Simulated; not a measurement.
# GaIr: a listed cell, distorted in several ways, part 2 of 2

How do energy, forces, pressure and gap of GaIr change under moves of single atoms, random distortions, further strains and shifts, distortions that keep the symmetry? Each case is one self-consistent run.

DFT PBEsol, scalar-relativistic, plane waves, PAW. The steps go on from the part before.

**6. A distortion that keeps the symmetry**

What differs from the listed cell: strain xx, yy, zz, yz, xz, xy = -2.7, -2.7, -2.7, +0.0, +0.0, +0.0 %.

Input file input.yaml:

```yaml
crystal:
  lattice:
    - [2.92313232, 0.0, 0.0]
    - [0.0, 2.92313232, 0.0]
    - [0.0, 0.0, 2.92313232]
  atoms:
    - { symbol: Ga, position: [0.0, 0.0, 0.0] }
    - { symbol: Ir, position: [0.5, 0.5, 0.5] }
basis:
  ecutwfc: 420
kpoints:
  mp_grid: { grid: [14, 14, 14] }
hamiltonian:
  xc: pbesol
scf:
  occupations: { method: gaussian, width: 0.1 }
output:
  forces: true
  stress: true
  eigenvalues: true
```

On the command line:

```sh
$ dft run input.yaml --threads 1 --pin off --max-ram 1331MiB --backend cpu --events-out ev --progress --plain --runs-dir out
```

What it wrote, cut to the lines that bear on the results:

```text
Warning: RAYON_NUM_THREADS=1 ignored (pool sized by the plan → 1); use --threads N
[...]
Pseudopotentials: kind: paw
Pseudopotential: Ga, paw, valence charge 13, recommended cutoff 420 eV (normal), Ga.paw
Pseudopotential: Ir, paw, valence charge 17, recommended cutoff 420 eV (normal), Ir.paw
Functional definition: PBEsol
[...]
Crystal: 2 atoms, lattice volume = 24.977 Å³
Basis set: ecut = 420 eV, 461 PW (Γ), exchange–correlation on 40×40×40 points (8 copies of the dense FFT grid, shifted against one another)
Bands: 19, of which v1, the nominal top of the filled ones, is band 15 counted from 1 (14 counted from 0)
Symmetry: 48 space group operations
Space group: Pm-3m (ITA 221), of the structure as read, at distance tolerance 2.9e-5 Å
k-points: 120 of 2744
[...]
SCF iter   1: F=—  HF=-15542.823560 eV  |F-HF|=—  |Δ(HF+E_count)|=         —  Δρ=9.23e-3  dr2=1.61e-2  ethr=1.77e-3  ⟨swp⟩=4.8  Hψ=9279  notcnv=0
[...]
SCF iter   6: F=-15542.818756 eV  HF=-15542.818756 eV  |F-HF|=2.39e-9  |Δ(HF+E_count)|=   1.39e-7  Δρ=6.06e-6  dr2=2.56e-9  ethr=3.33e-10  ⟨swp⟩=5.1  Hψ=10046  notcnv=0
[...]
SCF converged after 6 iterations
Free energy (F): -15542.818756 eV
[...]
E sigma→0 (E₀):  -15542.817741 eV
Entropy (-TS):   -0.002030 eV (-1.015 meV/atom)
Fermi energy:    23.272182 eV
[...]
--- Forces (eV/Å), atoms counted from 1 ---
  atom   1  Ga     0.00000000    -0.00000000    -0.00000000
  atom   2  Ir     0.00000000     0.00000000    -0.00000000
[...]
--- Stress (GPa, compression-positive) ---
       30.195792      -0.000000       0.000000
        0.000000      30.195792       0.000000
        0.000000       0.000000      30.195792
  P = ⅓ Tr σ = 30.1958 GPa (301.958 kbar)
--- Band table (eV; the first three rows and the last of 120) ---
  k-point 0: bands = ["-69.5995", "-26.4617", "-26.4617", "-26.4617", "7.2668", "7.2668", "7.6182", "7.6182", "7.6182", "9.2178", "17.2935", "17.2935", "21.5892", "21.5892", "21.5892", "27.0573", "27.0573", "27.0573", "33.8620"]
[...]
```

Wall time 1.6 s (1 thread of an x86-64 CPU, shared host); peak memory 0.39 GiB.

**7. Changed: ecutrho_ratio 4, accuracy high, ecutwfc left out**

input.yaml: that of step 6 with these lines changed.

```diff
@@ -9,3 +9,3 @@
 basis:
-  ecutwfc: 420
+  ecutrho_ratio: 4
 kpoints:
@@ -18,3 +18,4 @@
   forces: true
+  eigenvalues: true
   stress: true
-  eigenvalues: true
+accuracy: high
```

On the command line:

```sh
$ dft run input.yaml --threads 1 --pin off --max-ram 1331MiB --backend cpu --events-out ev --progress --plain --runs-dir out
```

What it wrote, cut to the lines that bear on the results:

```text
Warning: RAYON_NUM_THREADS=1 ignored (pool sized by the plan → 1); use --threads N
[...]
[... 4 set-up lines as earlier in the session ...]
[...]
Crystal: 2 atoms, lattice volume = 24.977 Å³
Basis set: ecut = 420 eV, 461 PW (Γ), exchange–correlation on 48×48×48 points (8 copies of the dense FFT grid, shifted against one another)
Bands: 19, of which v1, the nominal top of the filled ones, is band 15 counted from 1 (14 counted from 0)
[... 2 set-up lines as earlier in the session ...]
k-points: 120 of 2744
[...]
SCF iter   1: F=—  HF=-15542.823519 eV  |F-HF|=—  |Δ(HF+E_count)|=         —  Δρ=9.23e-3  dr2=1.61e-2  ethr=1.77e-3  ⟨swp⟩=4.8  Hψ=9300  notcnv=0
[...]
SCF iter   7: F=-15542.818756 eV  HF=-15542.818756 eV  |F-HF|=0.00e0  |Δ(HF+E_count)|=   1.31e-9  Δρ=5.35e-7  dr2=1.53e-11  ethr=1.00e-12  ⟨swp⟩=4.6  Hψ=12245  notcnv=0
[...]
SCF converged after 7 iterations
Free energy (F): -15542.818756 eV
[...]
E sigma→0 (E₀):  -15542.817741 eV
Entropy (-TS):   -0.002030 eV (-1.015 meV/atom)
Fermi energy:    23.272160 eV
[...]
--- Forces (eV/Å), atoms counted from 1 ---
  atom   1  Ga    -0.00000000     0.00000000     0.00000000
  atom   2  Ir     0.00000000     0.00000000    -0.00000000
[...]
--- Stress (GPa, compression-positive) ---
       30.195702      -0.000000       0.000000
       -0.000000      30.195702       0.000000
        0.000000      -0.000000      30.195702
  P = ⅓ Tr σ = 30.1957 GPa (301.957 kbar)
--- Band table (eV; the first three rows and the last of 120) ---
  k-point 0: bands = ["-69.5995", "-26.4618", "-26.4618", "-26.4618", "7.2668", "7.2668", "7.6181", "7.6181", "7.6181", "9.2178", "17.2935", "17.2935", "21.5892", "21.5892", "21.5892", "27.0573", "27.0573", "27.0573", "33.8620"]
[...]
```

Wall time 1.9 s (1 thread of an x86-64 CPU, shared host); peak memory 0.4 GiB.

| run | ending | energy change | pressure (GPa) | gap (eV) | force (eV/Å) | cycles | time |
| --- | --- | --- | --- | --- | --- | --- | --- |
| step 6 | converged | 0 | 30.2 | 0.00 | 0.00 | 6 | 1.6 s |
| variant | converged | 0.0 meV/atom | 30.2 | 0.00 | 0.00 | 7 | 1.9 s |

The changed input (numerical grids and accuracy level) leaves the energy the same to the digits printed.

**8. A distortion of lower symmetry**

Against the listed cell: strain xx, yy, zz, yz, xz, xy = +3.7, +3.7, +3.7, -1.0, -1.0, -1.0 %.

Input file input.yaml:

```yaml
crystal:
  lattice:
    - [3.11487764, -0.03004, -0.03004]
    - [-0.03004, 3.11487764, -0.03004]
    - [-0.03004, -0.03004, 3.11487764]
  atoms:
    - { symbol: Ga, position: [0.0, 0.0, 0.0] }
    - { symbol: Ir, position: [0.5, 0.5, 0.5] }
basis:
  ecutwfc: 420
kpoints:
  mp_grid: { grid: [12, 12, 12] }
hamiltonian:
  xc: pbesol
scf:
  occupations: { method: gaussian, width: 0.1 }
output:
  forces: true
  stress: true
  eigenvalues: true
```

On the command line:

```sh
$ dft run input.yaml --threads 1 --pin off --max-ram 1331MiB --backend cpu --events-out ev --progress --plain --runs-dir out
```

What it wrote, cut to the lines that bear on the results:

```text
Warning: RAYON_NUM_THREADS=1 ignored (pool sized by the plan → 1); use --threads N
[...]
[... 4 set-up lines as earlier in the session ...]
[...]
Crystal: 2 atoms, lattice volume = 30.213 Å³
Basis set: ecut = 420 eV, 611 PW (Γ), exchange–correlation on 48×48×48 points (8 copies of the dense FFT grid, shifted against one another)
Bands: 19, of which v1, the nominal top of the filled ones, is band 15 counted from 1 (14 counted from 0)
Symmetry: 12 space group operations
Space group: R-3m (ITA 166), of the structure as read, at distance tolerance 3.1e-5 Å
k-points: 189 of 1728
[...]
SCF iter   1: F=—  HF=-15542.873385 eV  |F-HF|=—  |Δ(HF+E_count)|=         —  Δρ=8.27e-3  dr2=2.22e-2  ethr=1.77e-3  ⟨swp⟩=4.5  Hψ=14376  notcnv=0
[...]
SCF iter   6: F=-15542.868934 eV  HF=-15542.868934 eV  |F-HF|=1.65e-9  |Δ(HF+E_count)|=   9.30e-8  Δρ=5.68e-6  dr2=2.69e-9  ethr=3.33e-10  ⟨swp⟩=5.0  Hψ=15800  notcnv=0
[...]
SCF converged after 6 iterations
Free energy (F): -15542.868934 eV
[...]
E sigma→0 (E₀):  -15542.867626 eV
Entropy (-TS):   -0.002615 eV (-1.308 meV/atom)
Fermi energy:    18.231523 eV
[...]
--- Forces (eV/Å), atoms counted from 1 ---
  atom   1  Ga    -0.00000000    -0.00000000     0.00000000
  atom   2  Ir     0.00000000     0.00000000     0.00000000
[...]
--- Stress (GPa, compression-positive) ---
      -17.718552       0.777223       0.777223
        0.777223     -17.718552       0.777223
        0.777223       0.777223     -17.718552
  P = ⅓ Tr σ = -17.7186 GPa (-177.186 kbar)
--- Band table (eV; the first three rows and the last of 189) ---
  k-point 0: bands = ["-74.0401", "-30.8883", "-30.8646", "-30.8646", "2.9720", "2.9720", "3.1521", "3.1645", "3.1645", "6.3274", "13.7241", "13.7241", "16.8831", "16.9688", "16.9688", "21.8704", "21.9962", "21.9962", "26.2768"]
[...]
```

Wall time 2.6 s (1 thread of an x86-64 CPU, shared host); peak memory 0.44 GiB.

**9. Changed: ecutwfc 500 eV, xc_grid 1**

input.yaml: that of step 8 with these lines changed.

```diff
@@ -9,3 +9,4 @@
 basis:
-  ecutwfc: 420
+  ecutwfc: "500 eV"
+  xc_grid: 1
 kpoints:
@@ -18,3 +19,3 @@
   forces: true
+  eigenvalues: true
   stress: true
-  eigenvalues: true
```

On the command line:

```sh
$ dft run input.yaml --threads 1 --pin off --max-ram 1331MiB --backend cpu --events-out ev --progress --plain --runs-dir out
```

What it wrote, cut to the lines that bear on the results:

```text
Warning: RAYON_NUM_THREADS=1 ignored (pool sized by the plan → 1); use --threads N
[...]
[... 4 set-up lines as earlier in the session ...]
[...]
Crystal: 2 atoms, lattice volume = 30.213 Å³
Basis set: ecut = 500 eV, 745 PW (Γ)
Bands: 19, of which v1, the nominal top of the filled ones, is band 15 counted from 1 (14 counted from 0)
[... 2 set-up lines as earlier in the session ...]
k-points: 189 of 1728
[...]
SCF iter   1: F=—  HF=-15542.876725 eV  |F-HF|=—  |Δ(HF+E_count)|=         —  Δρ=8.09e-3  dr2=2.21e-2  ethr=1.77e-3  ⟨swp⟩=4.8  Hψ=14716  notcnv=0
[...]
SCF iter   6: F=-15542.872157 eV  HF=-15542.872157 eV  |F-HF|=1.07e-9  |Δ(HF+E_count)|=   1.31e-7  Δρ=4.65e-6  dr2=1.71e-9  ethr=3.33e-10  ⟨swp⟩=5.7  Hψ=16094  notcnv=0
[...]
SCF converged after 6 iterations
Free energy (F): -15542.872157 eV
[...]
E sigma→0 (E₀):  -15542.870850 eV
Entropy (-TS):   -0.002613 eV (-1.307 meV/atom)
Fermi energy:    18.230994 eV
[...]
--- Forces (eV/Å), atoms counted from 1 ---
  atom   1  Ga     0.00000000     0.00000000     0.00000000
  atom   2  Ir    -0.00000000     0.00000000     0.00000000
[...]
--- Stress (GPa, compression-positive) ---
      -17.729209       0.776818       0.776818
        0.776818     -17.729209       0.776818
        0.776818       0.776818     -17.729209
  P = ⅓ Tr σ = -17.7292 GPa (-177.292 kbar)
--- Band table (eV; the first three rows and the last of 189) ---
  k-point 0: bands = ["-74.0442", "-30.8900", "-30.8664", "-30.8664", "2.9683", "2.9683", "3.1483", "3.1607", "3.1607", "6.3270", "13.7234", "13.7234", "16.8825", "16.9681", "16.9681", "21.8700", "21.9958", "21.9958", "26.2766"]
[...]
```

Run time: 3.3 s. Hardware: 1 thread of an x86-64 CPU, shared host; peak memory 0.46 GiB.

| run | ending | energy change | pressure (GPa) | gap (eV) | force (eV/Å) | cycles | time |
| --- | --- | --- | --- | --- | --- | --- | --- |
| step 8 | converged | 0 | -17.7 | 0.00 | 0.00 | 6 | 2.6 s |
| variant | converged | -1.6 meV/atom | -17.7 | 0.00 | 0.00 | 6 | 3.3 s |

Changing the cutoff and numerical grids moves the energy by -1.6 meV/atom.

**10. All points side by side**

The summary covers parts 1 to 2.

| step | case | energy (meV/atom) | pressure (GPa) | largest force (eV/Å) | gap on the mesh (eV) |
| --- | --- | --- | --- | --- | --- |
| 2 | a distortion that keeps the symmetry | +0.0 | 3.1 | 0.00 | 0.00 |
| 3 | a single atom displaced | +85.4* | 8.8 | 1.51 | 0.00 |
| 4 | a change within the space group | +16.7 | 11.1 | 0.00 | 0.00 |
| 5 | random moves and strain, cell strained | +482.7* | 10.6 | 4.43 | 0.00 |
| 6 | a distortion that keeps the symmetry | +107.7 | 30.2 | 0.00 | 0.00 |
| 8 | a distortion of lower symmetry | +82.8* | -17.7 | 0.00 | 0.00 |

Energies are counted from step 2, with the smearing taken to zero; a star marks another k mesh, which can shift energies by itself, so starred rows don't rank against the others. A gap of 0.00 means none on the mesh at this level.

Among the distorted cells of the listed formula and level the largest force, 4.43 eV/Å, comes in step 5, shared by 2 atoms. The distorted cells of the listed formula and level show no gap on the mesh. Spin-orbit coupling is left out for Ir.
